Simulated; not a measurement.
# ClH₃NO₂Si radical: trial inputs and their diagnosis

3 inputs were typed for ClH₃NO₂Si radical. Each is run as it stands; the log then has to tell whether the result can be used.

Method: the settings change from run to run; program: unnamed code, Gaussian basis.

### 1 The molecule

The structure was relaxed beforehand with PBE0-D4 in a triple-zeta def2 set.

SMILES `[NH][Si](O)(O)Cl`, 8 atoms, charge 0, spin multiplicity 2.

Atoms are counted from 1 here; the program's logs count them from 0.

Bond lengths: N1–Si2 1.731 Å, N1–H6 1.020 Å, Si2–O3 1.625 Å, Si2–O4 1.628 Å, Si2–Cl5 2.048 Å, O3–H7 0.958 Å, O4–H8 0.960 Å. Angles: Si2–N1–H6 116.3°, N1–Si2–O3 104.8°, N1–Si2–O4 107.9°, N1–Si2–Cl5 115.9°, O3–Si2–O4 114.7°, O3–Si2–Cl5 109.3°, O4–Si2–Cl5 104.5°, Si2–O3–H7 118.0°, Si2–O4–H8 116.6°.

### 2 Try 1

File in.yaml:

```yaml
crystal:
  periodic: [false, false, false]
  atoms:
    - {symbol: N, position_ang: [-0.855695, 0.603872, 1.168167]}
    - {symbol: Si, position_ang: [0.026020, 0.057809, -0.129694]}
    - {symbol: O, position_ang: [1.482005, -0.088106, 0.410303]}
    - {symbol: O, position_ang: [-0.623662, -1.274083, -0.624855]}
    - {symbol: Cl, position_ang: [0.033127, 1.220610, -1.715597]}
    - {symbol: H, position_ang: [-1.380172, 1.417721, 1.024453]}
    - {symbol: H, position_ang: [2.172374, -0.066868, -0.197403]}
    - {symbol: H, position_ang: [-0.765581, -1.925771, 0.010961]}
basis:
  gaussian: {orbitals: ANO-RCC-VTZP}
magnetization: {spin_polarized: true, initial_magnetization: 9}
hamiltonian: {xc: {name: BLYP}, dispersion: d4}
output: {forces: true}
```

Run with:

```
$ dft run in.yaml --threads 4 --pin off --events-out ev --progress --plain --max-ram 10444MiB
```

The program printed:

```text
Functional definition: BLYP
  name "BLYP"
  cite "Becke, Phys. Rev. A 38, 3098 (1988) doi:10.1103/PhysRevA.38.3098"
  cite "Lee, Yang & Parr, Phys. Rev. B 37, 785 (1988) doi:10.1103/PhysRevB.37.785"
  parameter beta = 0.0042
  parameter a = 0.04918
  parameter b = 0.132
  parameter c = 0.2533
  parameter d = 0.349
  exchange = b88_x(beta = beta)
  correlation = lyp_c(a = a, b = b, c = c, d = d)
1504 factors; their error is unknown
mean field evaluation 1: about -26025.9170 eV, gradient 8.3e1 eV
mean field evaluation 2: about -25169.5946 eV, gradient 3.6e2 eV
mean field evaluation 4: about -26038.7750 eV, gradient 6.2e1 eV
mean field evaluation 8: about -26057.6493 eV, gradient 2.9e1 eV
mean field evaluation 16: about -26063.4569 eV, gradient 2.0e-1 eV
mean field evaluation 32: about -26063.4161 eV, gradient 1.4e-4 eV
mean field evaluation 64: about -26061.1178 eV, gradient 1.2e1 eV
mean field evaluation 96: about -26063.1005 eV, gradient 1.3e0 eV
mean field evaluation 128: about -26063.1525 eV, gradient 1.9e-1 eV
mean field -26063.41612551 eV, -957.8128761946 hartree, gradient 7.0e-6 eV, S^2 24.758730; 10 other end points of the search recorded, 0 dependent functions left out
the calculation of the forces begins
reference -26063.41643060 eV, -957.8128874062 hartree; 33, 24 occupied and 167, 176 virtual orbitals, 1504 factors
Total energy: -26063.88600647 eV, -957.8301440011 hartree
Relativity: scalar
Atom 0 at    -0.855695     0.603872     1.168167 Å, force    -1.213538    -2.153329     6.277289 eV/Å
Atom 1 at     0.026020     0.057809    -0.129694 Å, force    -0.752835     0.715730     1.633984 eV/Å
Atom 2 at     1.482005    -0.088106     0.410303 Å, force     2.235984    -1.569501     7.313632 eV/Å
Atom 3 at    -0.623662    -1.274083    -0.624855 Å, force    -1.839213    -1.697338    -6.132818 eV/Å
Atom 4 at     0.033127     1.220610    -1.715597 Å, force     0.526476     6.595938    -9.839097 eV/Å
Atom 5 at    -1.380172     1.417721     1.024453 Å, force    -3.016876     4.189820     0.313248 eV/Å
Atom 6 at     2.172374    -0.066868    -0.197403 Å, force     5.489286     0.148254    -4.285566 eV/Å
Atom 7 at    -0.765581    -1.925771     0.010961 Å, force    -1.429284    -6.229576     4.719328 eV/Å
Dipole moment:    -0.028724     0.255446    -0.404841 e Å
```

It took 26 s on 4 threads of Arm Neoverse V1, shared host; peak memory 0.64 GiB.

What is wrong: It ended without an error, which proves nothing about the input. The spin is set far too high for this molecule. Its coordinates are also moved off the relaxed structure (shortest distance 0.92 Å, against 0.96 Å), and have to be restored too. It asks for 9 unpaired electrons; the ground state has 1. Its energy belongs to an excited spin state, not the ground state. To mend it, set initial_magnetization back to that of the ground state.

### 3 Try 2

File in.yaml:

```yaml
crystal:
  periodic: [false, false, false]
  atoms:
    - {symbol: N, position_ang: [0.077104, 0.360218, 0.164902]}
    - {symbol: Si, position_ang: [0.027104, 0.060218, -0.135098]}
    - {symbol: O, position_ang: [1.543755, -0.091777, 0.427399]}
    - {symbol: O, position_ang: [-0.649648, -1.327170, -0.650891]}
    - {symbol: Cl, position_ang: [0.034508, 1.271469, -1.787080]}
    - {symbol: H, position_ang: [-1.437679, 1.476793, 1.067138]}
    - {symbol: H, position_ang: [2.262890, -0.069654, -0.205628]}
    - {symbol: H, position_ang: [-0.797481, -2.006012, 0.011418]}
basis:
  gaussian: {orbitals: ANO-RCC-VTZP}
total_charge: 1
hamiltonian: {xc: {name: wB97X}}
```

Launched as before.

The program printed:

```text
Functional definition: wB97X
  name "wB97X"
  cite "Chai & Head-Gordon, J. Chem. Phys. 128, 084106 (2008) doi:10.1063/1.2834918"
  cite "Becke, J. Chem. Phys. 107, 8554 (1997) doi:10.1063/1.475007"
  parameter omega = 0.3/bohr
  parameter cx = 0.157706
  parameter cx1 = 0.726479
  parameter cx2 = 1.04760
  parameter cx3 = -5.70635
  parameter cx4 = 13.2794
  parameter css1 = -4.33879
  parameter css2 = 18.2308
  parameter css3 = -31.7430
  parameter css4 = 17.2901
  parameter cos1 = 2.37031
  parameter cos2 = -11.3995
  parameter cos3 = 6.58405
  parameter cos4 = -3.78132
  # The coefficients of nought are those of the uniform gas.
  exchange = spin_sum(e_x_unif_sr(omega)*poly(b97_u_x, 1 - cx, cx1, cx2, cx3, cx4)) + cx*exact_x_sr(omega)
      + exact_x_lr(omega)
  correlation = spin_sum(e_c_pw_same_spin*poly(b97_u_same, 1, css1, css2, css3, css4))
      + integral(e_c_pw_opposite_spin*poly(b97_u_opposite, 1, cos1, cos2, cos3, cos4))
1516 factors; their error is unknown
350 factors; integrals over basis functions are off by at most 4.8e-6 eV
mean field evaluation 1: about -25599.2613 eV, gradient 1.6e2 eV
mean field evaluation 2: about -25560.0585 eV, gradient 2.0e2 eV
mean field evaluation 4: about -25632.6120 eV, gradient 2.1e1 eV
mean field evaluation 8: about -25633.6393 eV, gradient 9.6e-1 eV
mean field evaluation 16: about -25633.7426 eV, gradient 1.5e-2 eV
a density is far from that of the atoms, so the factors are made again for it
1376 factors; integrals over basis functions are off by at most 8.8e-4 eV
351 factors; integrals over basis functions are off by at most 4.5e-6 eV
mean field -25633.74373970 eV, -942.0227072585 hartree, gradient 2.3e-5 eV, S^2 0.000000; 0 other end points of the search recorded, 0 dependent functions left out
reference -25633.74365392 eV, -942.0227041060 hartree; 28, 28 occupied and 172, 172 virtual orbitals, 1376 factors
Total energy: -25633.74365392 eV, -942.0227041060 hartree
Relativity: scalar
```

Wall time 24 s (4 threads of Arm Neoverse V1, shared host); peak memory 0.74 GiB.

**Diagnosis.** It ended without an error, which proves nothing about the input. One atom was put on top of another. The shortest distance is 0.43 Å (N1–Si2), against 0.96 Å in the relaxed molecule. It also asks for charge 1 and multiplicity 1, another species or state than the molecule above. Its energy is no property of the relaxed molecule. Cure: restore the atom's position, and set charge and spin to those of the species named.

### 4 Try 3

File in.yaml:

```yaml
crystal:
  periodic: [false, false, false]
  atoms:
    - {symbol: N, position_ang: [-0.891349, 0.629033, 1.216841]}
    - {symbol: Si, position_ang: [0.027104, 0.060218, -0.135098]}
    - {symbol: O, position_ang: [1.543755, -0.091777, 0.427399]}
    - {symbol: O, position_ang: [-0.649648, -1.327170, -0.650891]}
    - {symbol: Cl, position_ang: [0.034508, 1.271469, -1.787080]}
    - {symbol: H, position_ang: [-1.437679, 1.476793, 1.067138]}
    - {symbol: H, position_ang: [-0.497481, -2.006012, 0.061418]}
    - {symbol: H, position_ang: [-0.797481, -2.006012, 0.011418]}
basis:
  gaussian: {orbitals: def2-TZVPP}
magnetization: {spin_polarized: true, initial_magnetization: 1}
hamiltonian: {xc: {name: wB97}}
accuracy: high
output: {forces: true}
```

Same command.

The program printed:

```text
Functional definition: wB97
  name "wB97"
  cite "Chai & Head-Gordon, J. Chem. Phys. 128, 084106 (2008) doi:10.1063/1.2834918"
  cite "Becke, J. Chem. Phys. 107, 8554 (1997) doi:10.1063/1.475007"
  parameter omega = 0.4/bohr
  parameter cx1 = 1.13116
  parameter cx2 = -2.74915
  parameter cx3 = 12.0900
  parameter cx4 = -5.71642
  parameter css1 = -2.55352
  parameter css2 = 11.8926
  parameter css3 = -26.9452
  parameter css4 = 17.0927
  parameter cos1 = 3.99051
  parameter cos2 = -17.0066
  parameter cos3 = 1.07292
  parameter cos4 = 8.88211
  # The coefficients of nought are those of the uniform gas.
  exchange = spin_sum(e_x_unif_sr(omega)*poly(b97_u_x, 1, cx1, cx2, cx3, cx4)) + exact_x_lr(omega)
  correlation = spin_sum(e_c_pw_same_spin*poly(b97_u_same, 1, css1, css2, css3, css4))
      + integral(e_c_pw_opposite_spin*poly(b97_u_opposite, 1, cos1, cos2, cos3, cos4))
3597 factors; integrals over basis functions are off by at most 8.3e-9 eV
652 factors; integrals over basis functions are off by at most 2.7e-9 eV
mean field evaluation 1: about -26005.2780 eV, gradient 4.9e1 eV
mean field evaluation 2: about -25947.1912 eV, gradient 1.1e2 eV
mean field evaluation 4: about -26013.9208 eV, gradient 1.1e1 eV
mean field evaluation 8: about -26014.5702 eV, gradient 7.7e-1 eV
mean field evaluation 16: about -26014.5788 eV, gradient 2.3e-2 eV
mean field evaluation 32: about -26014.5789 eV, gradient 3.1e-5 eV
mean field -26014.57889506 eV, -956.0181410786 hartree, gradient 7.1e-8 eV, S^2 0.761361; 2 other end points of the search recorded, 0 dependent functions left out
the calculation of the forces begins
reference -26014.57889413 eV, -956.0181410443 hartree; 29, 28 occupied and 190, 191 virtual orbitals, 3597 factors
Total energy: -26014.57889413 eV, -956.0181410443 hartree
Atom 0 at    -0.891349     0.629033     1.216841 Å, force    -0.924903    -0.753603    -0.768023 eV/Å
Atom 1 at     0.027104     0.060218    -0.135098 Å, force     7.457746     6.444455     4.305612 eV/Å
Atom 2 at     1.543755    -0.091777     0.427399 Å, force    -3.657203    -0.656635    -1.389451 eV/Å
Atom 3 at    -0.649648    -1.327170    -0.650891 Å, force    -2.393297    -1.978046    -5.105360 eV/Å
Atom 4 at     0.034508     1.271469    -1.787080 Å, force    -0.779011    -0.628737    -0.232992 eV/Å
Atom 5 at    -1.437679     1.476793     1.067138 Å, force     0.262522     0.172882     0.137402 eV/Å
Atom 6 at    -0.497481    -2.006012     0.061418 Å, force   116.691844    -0.710803    20.120457 eV/Å
Atom 7 at    -0.797481    -2.006012     0.011418 Å, force  -116.657699    -1.889513   -17.067646 eV/Å
Dipole moment:    -1.250634    -0.969871    -0.321136 e Å
```

Wall time 54 s (4 threads of Arm Neoverse V1, shared host); peak memory 1.9 GiB.

Diagnosis: It ended without an error, which proves nothing about the input. One atom was put on top of another. The shortest distance is 0.30 Å (H7–H8), against 0.96 Å in the relaxed molecule. Its energy is no property of the relaxed molecule. Fix: restore the atom's position.

### 5 How the tries ended

```tsv
try	level	ended	cause	time
1	BLYP/ANO-RCC-VTZP	converged	the spin is set far too high for this molecule	26 s
2	wB97X/ANO-RCC-VTZP	converged	one atom was put on top of another	24 s
3	wB97/def2-TZVPP	converged	one atom was put on top of another	54 s
```

3 converged. The dangerous case is the input that converges on a wrong geometry, charge, spin, basis or grid: often only a look at the input shows it.
